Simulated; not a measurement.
# The nickel atom (triplet): density functionals in def2-SVP, part 2 of 2

Gaussian basis; def2-SVP, all electrons in the functionals, frozen cores in the correlation of double hybrids and RPA. The steps go on from the part before.

## 13. CAM-B3LYP (unrestricted)

Contents of in.yaml:

```yaml
crystal:
  periodic: [false, false, false]
  atoms:
    - {symbol: Ni, position_ang: [0.000000, 0.000000, 0.000000]}
basis:
  gaussian: {orbitals: def2-SVP}
magnetization: {spin_polarized: true, initial_magnetization: 2}
hamiltonian: {xc: {name: CAM-B3LYP}}
```

Started as:

```sh
$ dft run in.yaml --threads 1 --pin off --events-out ev --progress --plain --max-ram 2393MiB
```

The log of the run:

```text
Functional definition: CAM-B3LYP
  name "CAM-B3LYP"
  cite "Yanai, Tew & Handy, Chem. Phys. Lett. 393, 51 (2004) doi:10.1016/j.cplett.2004.06.011"
  cite "Iikura, Tsuneda, Yanai & Hirao, J. Chem. Phys. 115, 3540 (2001) doi:10.1063/1.1383587"
  cite "Becke, Phys. Rev. A 38, 3098 (1988) doi:10.1103/PhysRevA.38.3098"
  cite "Lee, Yang & Parr, Phys. Rev. B 37, 785 (1988) doi:10.1103/PhysRevB.37.785"
  cite "Vosko, Wilk & Nusair, Can. J. Phys. 58, 1200 (1980) doi:10.1139/p80-159"
  parameter alpha = 0.19
  parameter beta = 0.46
  parameter omega = 0.33/bohr
  parameter ac = 0.81
  # Exact exchange under (alpha + beta erf(omega r))/r, Becke's under what is left of 1/r.
  exchange = (1 - alpha - beta)*b88_x + beta*b88_x_sr(omega) + alpha*exact_x + beta*exact_x_lr(omega)
  correlation = (1 - ac)*vwn5_c + ac*lyp_c
237 factors; integrals over basis functions are off by at most 1.2e-4 eV
47 factors; integrals over basis functions are off by at most 1.1e-3 eV
mean field evaluation 1: about -41034.2972 eV, gradient 3.6e1 eV
mean field evaluation 2: about -41019.2143 eV, gradient 8.8e1 eV
mean field evaluation 4: about -41037.6776 eV, gradient 9.0e-1 eV
mean field evaluation 8: about -41037.6549 eV, gradient 8.8e-2 eV
mean field evaluation 16: about -41038.5154 eV, gradient 5.0e-3 eV
mean field evaluation 32: about -41038.5133 eV, gradient 1.2e-1 eV
mean field evaluation 64: about -41038.5153 eV, gradient 1.1e-2 eV
mean field -41038.51539034 eV, -1508.1376236903 hartree, gradient 2.5e-6 eV, S^2 2.001476; 5 other end points of the search recorded, 0 dependent functions left out
reference -41038.51546426 eV, -1508.1376264065 hartree; 15, 13 occupied and 16, 18 virtual orbitals, 237 factors
Total energy: -41038.51546426 eV, -1508.1376264065 hartree
```

Wall time 6.5 s (1 thread of Arm Neoverse N1, shared host).

From the report: ⟨S²⟩ of the determinant 2.001 (pure triplet: 2.00).

## 14. wB97X-V (unrestricted)

Edit in.yaml of step 13 so:

```diff
@@ -7,2 +7,2 @@
 magnetization: {spin_polarized: true, initial_magnetization: 2}
-hamiltonian: {xc: {name: CAM-B3LYP}}
+hamiltonian: {xc: {name: wB97X-V}}
```

Launched as before.

The log of the run:

```text
Functional definition: wB97X-V
  name "wB97X-V"
  cite "Mardirossian & Head-Gordon, Phys. Chem. Chem. Phys. 16, 9904 (2014) doi:10.1039/C3CP54374A"
  cite "Becke, J. Chem. Phys. 107, 8554 (1997) doi:10.1063/1.475007"
  cite "Vydrov & Van Voorhis, J. Chem. Phys. 133, 244103 (2010) doi:10.1063/1.3521275"
  parameter omega = 0.3/bohr
  parameter cx = 0.167
  parameter cx1 = 0.603
  parameter cx2 = 1.194
  parameter css0 = 0.556
  parameter css1 = -0.257
  parameter cos0 = 1.219
  parameter cos1 = -1.850
  parameter b = 6.0
  parameter c = 0.01
  exchange = spin_sum(e_x_unif_sr(omega)*poly(b97_u_x, 1 - cx, cx1, cx2)) + cx*exact_x_sr(omega) + exact_x_lr(omega)
  correlation = spin_sum(e_c_pw_same_spin*poly(b97_u_same, css0, css1))
      + integral(e_c_pw_opposite_spin*poly(b97_u_opposite, cos0, cos1)) + vv10(b, c)
237 factors; integrals over basis functions are off by at most 1.2e-4 eV
45 factors; integrals over basis functions are off by at most 4.0e-4 eV
mean field evaluation 1: about -41027.2399 eV, gradient 3.6e1 eV
mean field evaluation 2: about -41014.1320 eV, gradient 8.3e1 eV
mean field evaluation 4: about -41030.7438 eV, gradient 9.3e-1 eV
mean field evaluation 8: about -41030.7461 eV, gradient 4.4e-1 eV
mean field evaluation 16: about -41031.4700 eV, gradient 8.5e-3 eV
mean field evaluation 32: about -41031.4535 eV, gradient 2.2e0 eV
mean field evaluation 64: about -41030.7904 eV, gradient 6.2e0 eV
mean field -41031.47004357 eV, -1507.8787119720 hartree, gradient 2.4e-6 eV, S^2 2.001224; 10 other end points of the search recorded, 0 dependent functions left out
reference -41031.47004224 eV, -1507.8787119231 hartree; 15, 13 occupied and 16, 18 virtual orbitals, 237 factors
Total energy: -41031.47004224 eV, -1507.8787119231 hartree
```

Wall time 28 s (1 thread of Arm Neoverse N1, shared host).

From the report: ⟨S²⟩ of the determinant 2.001 (pure triplet: 2.00).

## 15. wB97M-V (unrestricted)

Edit in.yaml of step 14 so:

```diff
@@ -7,2 +7,3 @@
 magnetization: {spin_polarized: true, initial_magnetization: 2}
-hamiltonian: {xc: {name: wB97X-V}}
+hamiltonian: {xc: {name: wB97M-V}}
+output: {orbitals: {seedname: orbitals}}
```

The command is unchanged.

The log of the run:

```text
Functional definition: wB97M-V
  name "wB97M-V"
  cite "Mardirossian & Head-Gordon, J. Chem. Phys. 144, 214110 (2016) doi:10.1063/1.4952647"
  cite "Becke, J. Chem. Phys. 107, 8554 (1997) doi:10.1063/1.475007"
  cite "Vydrov & Van Voorhis, J. Chem. Phys. 133, 244103 (2010) doi:10.1063/1.3521275"
  # Of w^i u^j: cxij and so on, Table III.
  parameter omega = 0.3/bohr
  parameter cx = 0.15
  parameter cx01 = 1.007
  parameter cx10 = 0.259
  parameter css00 = 0.443
  parameter css04 = -1.437
  parameter css10 = -4.535
  parameter css20 = -3.390
  parameter css43 = 4.278
  parameter cos00 = 1.000
  parameter cos10 = 1.358
  parameter cos20 = 2.924
  parameter cos21 = -8.812
  parameter cos60 = -1.390
  parameter cos61 = 9.142
  parameter b = 6.0
  parameter c = 0.01
  gx(w, u) = 1 - cx + cx01*u + cx10*w
  gss(w, u) = css00 + css04*u^4 + css10*w + css20*w^2 + css43*w^4*u^3
  gos(w, u) = cos00 + cos10*w + (cos20 + cos21*u)*w^2 + (cos60 + cos61*u)*w^6
  exchange = spin_sum(e_x_unif_sr(omega)*gx(b97_w, b97_u_x)) + cx*exact_x_sr(omega) + exact_x_lr(omega)
  correlation = spin_sum(e_c_pw_mod_same_spin*gss(b97_w, b97_u_same))
      + integral(e_c_pw_mod_opposite_spin*gos(b97_w_opposite, b97_u_opposite)) + vv10(b, c)
237 factors; integrals over basis functions are off by at most 1.2e-4 eV
45 factors; integrals over basis functions are off by at most 4.0e-4 eV
mean field evaluation 1: about -41029.3938 eV, gradient 3.5e1 eV
mean field evaluation 2: about -41016.1728 eV, gradient 8.3e1 eV
mean field evaluation 4: about -41032.8153 eV, gradient 1.2e0 eV
mean field evaluation 8: about -41032.7890 eV, gradient 7.5e-1 eV
mean field evaluation 16: about -41033.8718 eV, gradient 8.7e-2 eV
mean field evaluation 32: about -41032.7577 eV, gradient 1.7e1 eV
mean field -41033.87214538 eV, -1507.9669875852 hartree, gradient 1.3e-5 eV, S^2 2.001364; 4 other end points of the search recorded, 0 dependent functions left out
reference -41033.87217801 eV, -1507.9669887843 hartree; 15, 13 occupied and 16, 18 virtual orbitals, 237 factors
Total energy: -41033.87217801 eV, -1507.9669887843 hartree
```

Wall time 9.5 s (1 thread of Arm Neoverse N1, shared host).

From the report: ⟨S²⟩ of the determinant 2.001 (pure triplet: 2.00).

## 16. HSE06 (unrestricted)

Edit in.yaml of step 15 so:

```diff
@@ -7,3 +7,2 @@
 magnetization: {spin_polarized: true, initial_magnetization: 2}
-hamiltonian: {xc: {name: wB97M-V}}
-output: {orbitals: {seedname: orbitals}}
+hamiltonian: {xc: {name: HSE06}}
```

The command is unchanged.

The log of the run:

```text
Functional definition: HSE06
  name "HSE06"
  cite "Heyd, Scuseria & Ernzerhof, J. Chem. Phys. 118, 8207 (2003) doi:10.1063/1.1564060"
  cite "Krukau, Vydrov, Izmaylov & Scuseria, J. Chem. Phys. 125, 224106 (2006) doi:10.1063/1.2404663"
  cite "Heyd & Scuseria, J. Chem. Phys. 120, 7274 (2004) doi:10.1063/1.1668634"
  cite "Ernzerhof & Perdew, J. Chem. Phys. 109, 3313 (1998) doi:10.1063/1.476928"
  cite "Perdew, Burke & Ernzerhof, Phys. Rev. Lett. 77, 3865 (1996) doi:10.1103/PhysRevLett.77.3865"
  parent pbe
  parameter a = 0.25
  parameter omega = 0.11/bohr
  # The whole range is PBE's own exchange, as in plane waves. The composition of these papers is wPBEh.
  exchange = pbe_x - a*pbe_x_sr(omega) + a*exact_x_sr(omega)
  correlation = pbe_c
237 factors; integrals over basis functions are off by at most 1.2e-4 eV
28 factors; integrals over basis functions are off by at most 8.2e-7 eV
mean field evaluation 1: about -41025.0335 eV, gradient 3.7e1 eV
mean field evaluation 2: about -40979.4662 eV, gradient 1.2e2 eV
mean field evaluation 4: about -41028.6755 eV, gradient 1.2e0 eV
mean field evaluation 8: about -41028.6661 eV, gradient 1.3e0 eV
mean field evaluation 16: about -41029.4357 eV, gradient 9.1e-2 eV
mean field evaluation 32: about -41029.4284 eV, gradient 2.3e-1 eV
mean field -41029.43621214 eV, -1507.8039700455 hartree, gradient 6.9e-6 eV, S^2 2.002018; 3 other end points of the search recorded, 0 dependent functions left out
reference -41029.43624050 eV, -1507.8039710876 hartree; 15, 13 occupied and 16, 18 virtual orbitals, 237 factors
Total energy: -41029.43624050 eV, -1507.8039710876 hartree
```

Run time: 4.3 s. Hardware: 1 thread of Arm Neoverse N1, shared host.

From the report: ⟨S²⟩ of the determinant 2.002 (pure triplet: 2.00).

## 17. B2PLYP (unrestricted)

Edit in.yaml of step 16 so:

```diff
@@ -7,2 +7,3 @@
 magnetization: {spin_polarized: true, initial_magnetization: 2}
-hamiltonian: {xc: {name: HSE06}}
+hamiltonian: {xc: {name: B2PLYP}}
+correlation: {electrons: outside_noble_gas}
```

Launched as before.

The log of the run:

```text
Functional definition: B2PLYP
  name "B2PLYP"
  cite "Grimme, J. Chem. Phys. 124, 034108 (2006) doi:10.1063/1.2148954"
  cite "Becke, Phys. Rev. A 38, 3098 (1988) doi:10.1103/PhysRevA.38.3098"
  cite "Lee, Yang & Parr, Phys. Rev. B 37, 785 (1988) doi:10.1103/PhysRevB.37.785"
  parameter a = 0.53
  parameter c = 0.27
  exchange = (1 - a)*b88_x + a*exact_x
  correlation = (1 - c)*lyp_c + c*(mp2_os + mp2_ss)
237 factors; integrals over basis functions are off by at most 1.2e-4 eV
mean field evaluation 1: about -41021.3574 eV, gradient 3.4e1 eV
mean field evaluation 2: about -41021.3591 eV, gradient 3.4e1 eV
mean field evaluation 4: about -41024.1914 eV, gradient 8.3e0 eV
mean field evaluation 8: about -41024.4236 eV, gradient 3.7e-1 eV
mean field evaluation 16: about -41025.7438 eV, gradient 2.9e0 eV
mean field evaluation 32: about -41013.1799 eV, gradient 3.4e1 eV
mean field evaluation 64: about -41025.8086 eV, gradient 5.0e-2 eV
mean field -41025.80872146 eV, -1507.6706622218 hartree, gradient 1.5e-6 eV, S^2 2.002286; 3 other end points of the search recorded, 0 dependent functions left out
9 core orbitals not correlated: weight in the atoms' cores, before any rotation towards them, 1.000 or more for the frozen orbitals, at most 0.000 for the correlated occupied ones
reference -41025.80881284 eV, -1507.6706655797 hartree; 6, 4 occupied and 16, 18 virtual orbitals, 237 factors
second order -5.96931999 eV of doubles, -0.00000000 eV of singles
Total energy: -41027.42052923 eV, -1507.7298950649 hartree
```

It took 5.5 s on 1 thread of Arm Neoverse N1, shared host.

From the report: ⟨S²⟩ of the determinant 2.002 (pure triplet: 2.00).

## 18. PBE-QIDH (unrestricted)

Edit in.yaml of step 17 so:

```diff
@@ -7,3 +7,3 @@
 magnetization: {spin_polarized: true, initial_magnetization: 2}
-hamiltonian: {xc: {name: B2PLYP}}
+hamiltonian: {xc: {name: PBE-QIDH}}
 correlation: {electrons: outside_noble_gas}
```

Same command.

The log of the run:

```text
Functional definition: PBE-QIDH
  name "PBE-QIDH"
  cite "Brémond, Sancho-García, Pérez-Jiménez & Adamo, J. Chem. Phys. 141, 031101 (2014) doi:10.1063/1.4890314"
  cite "Perdew, Burke & Ernzerhof, Phys. Rev. Lett. 77, 3865 (1996) doi:10.1103/PhysRevLett.77.3865"
  parameter a = 3^(-1/3)
  parameter c = 1/3
  exchange = (1 - a)*pbe_x + a*exact_x
  correlation = (1 - c)*pbe_c + c*(mp2_os + mp2_ss)
237 factors; integrals over basis functions are off by at most 1.2e-4 eV
mean field evaluation 1: about -41015.1947 eV, gradient 3.3e1 eV
mean field evaluation 2: about -41015.1975 eV, gradient 3.3e1 eV
mean field evaluation 4: about -41018.1626 eV, gradient 1.1e0 eV
mean field evaluation 8: about -41018.1860 eV, gradient 1.2e-2 eV
mean field evaluation 16: about -41018.1860 eV, gradient 2.4e-4 eV
mean field evaluation 32: about -41018.1924 eV, gradient 8.7e-3 eV
mean field evaluation 64: about -41018.1889 eV, gradient 6.1e-2 eV
mean field evaluation 96: about -41018.1900 eV, gradient 3.1e-2 eV
mean field evaluation 128: about -41019.1576 eV, gradient 1.6e-4 eV
mean field -41019.60363914 eV, -1507.4426296523 hartree, gradient 6.1e-6 eV, S^2 2.002976; 10 other end points of the search recorded, 0 dependent functions left out
9 core orbitals not correlated: weight in the atoms' cores, before any rotation towards them, 1.000 or more for the frozen orbitals, at most 0.000 for the correlated occupied ones
reference -41019.60364707 eV, -1507.4426299437 hartree; 6, 4 occupied and 16, 18 virtual orbitals, 237 factors
second order -5.58466680 eV of doubles, -0.00000000 eV of singles
Total energy: -41021.46520267 eV, -1507.5110408502 hartree
```

Wall time 18 s (1 thread of Arm Neoverse N1, shared host).

From the report: ⟨S²⟩ of the determinant 2.003 (pure triplet: 2.00).

## 19. RPA-PBE

Contents of in.yaml:

```yaml
crystal:
  periodic: [false, false, false]
  atoms:
    - {symbol: Ni, position_ang: [0.000000, 0.000000, 0.000000]}
basis:
  gaussian: {orbitals: def2-SVP}
magnetization: {spin_polarized: true, initial_magnetization: 2}
hamiltonian: {xc: {name: PBE}}
correlation: {method: rpa, electrons: outside_noble_gas}
```

Same command.

The log of the run:

```text
Functional definition: PBE
  name "PBE"
  cite "Perdew, Burke & Ernzerhof, Phys. Rev. Lett. 77, 3865 (1996) doi:10.1103/PhysRevLett.77.3865"
  parent pbe
  parameter kappa = 0.804
  parameter beta = 0.06672455060314922
  exchange = pbe_x(kappa = kappa, mu = beta*pi^2/3)
  correlation = pbe_c(beta = beta)
237 factors; integrals over basis functions are off by at most 1.2e-4 eV
mean field evaluation 1: about -41024.4157 eV, gradient 3.8e1 eV
mean field evaluation 2: about -41024.4152 eV, gradient 3.8e1 eV
mean field evaluation 4: about -41019.0215 eV, gradient 5.7e1 eV
mean field evaluation 8: about -41028.2512 eV, gradient 1.4e1 eV
mean field evaluation 16: about -41029.0152 eV, gradient 2.5e-1 eV
mean field evaluation 32: about -41028.5821 eV, gradient 7.7e0 eV
mean field evaluation 64: about -41029.0247 eV, gradient 4.4e-3 eV
mean field evaluation 96: about -41029.0222 eV, gradient 1.2e-6 eV
mean field evaluation 128: about -41028.4819 eV, gradient 1.1e1 eV
mean field evaluation 160: about -41029.0246 eV, gradient 1.9e-2 eV
mean field evaluation 192: about -41029.0116 eV, gradient 5.6e-1 eV
mean field evaluation 224: about -41029.0222 eV, gradient 7.2e-5 eV
mean field evaluation 256: about -40933.1028 eV, gradient 8.0e1 eV
mean field evaluation 288: about -41029.0246 eV, gradient 5.6e-2 eV
mean field evaluation 320: about -41029.0184 eV, gradient 2.4e-1 eV
mean field evaluation 352: about -41029.0247 eV, gradient 3.0e-3 eV
mean field evaluation 384: about -41026.8725 eV, gradient 2.3e1 eV
mean field evaluation 416: about -41029.0247 eV, gradient 6.9e-4 eV
mean field evaluation 448: about -41029.0240 eV, gradient 2.6e-1 eV
mean field evaluation 480: about -41029.0246 eV, gradient 9.1e-2 eV
mean field evaluation 512: about -41029.0232 eV, gradient 1.3e-3 eV
mean field evaluation 544: about -41029.0244 eV, gradient 5.4e-2 eV
mean field evaluation 576: about -41029.0243 eV, gradient 4.9e-2 eV
mean field -41029.02467998 eV, -1507.7888465174 hartree, gradient 2.4e-6 eV, S^2 2.000929; 32 other end points of the search recorded, 0 dependent functions left out
9 core orbitals not correlated: weight in the atoms' cores, before any rotation towards them, 1.000 or more for the frozen orbitals, at most 0.000 for the correlated occupied ones
reference -40996.06322692 eV, -1506.5775354597 hartree; 6, 4 occupied and 16, 18 virtual orbitals, 237 factors
Total energy: -41005.69752316 eV, -1506.9315893161 hartree
```

It took 35 s on 1 thread of Arm Neoverse N1, shared host.

From the report: ⟨S²⟩ of the determinant 2.001 (pure triplet: 2.00).

## 20. Side by side

```tsv
functional	energy (eV)	⟨S²⟩	time
SPW92	-40962.6113	2.001	8.5 s
PBE	-41029.0248	2.001	37 s
BLYP	-41038.2056	2.001	23 s
revPBE	-41033.0498	2.001	30 s
r2SCAN	-41035.4267	2.003	31 s
B97M-V	-41027.4798	2.003	32 s
PBE0	-41029.5472	2.002	3.7 s
B3LYP	-41037.3198	2.002	6 s
r2SCANh	-41035.1399	2.003	11 s
r2SCAN0	-41034.7299	2.003	4.8 s
BHLYP	-41035.4826	2.002	2.1 s
CAM-B3LYP	-41038.5155	2.001	6.5 s
wB97X-V	-41031.4700	2.001	28 s
wB97M-V	-41033.8722	2.001	9.5 s
HSE06	-41029.4362	2.002	4.3 s
B2PLYP	-41027.4205	2.002	5.5 s
PBE-QIDH	-41021.4652	2.003	18 s
RPA-PBE	-41005.6975	2.001	35 s
```

Orbital levels of the runs that wrote orbitals: PBE HOMO -4.37, LUMO -4.24 eV; PBE0 HOMO -5.81, LUMO -2.97 eV; wB97M-V HOMO -7.87, LUMO -0.12 eV.

## 21. What came out

The summary covers parts 1 to 2.

| quantity | value |
| --- | --- |
| spread of total energies | 75.9 eV |
| quickest, slowest | BHLYP 2.1 s, PBE 37 s |

**Reading.** Total energies of different functionals can't be ranked; only differences within one functional count. These atomic energies are the zero for atomisation energies at the same level.
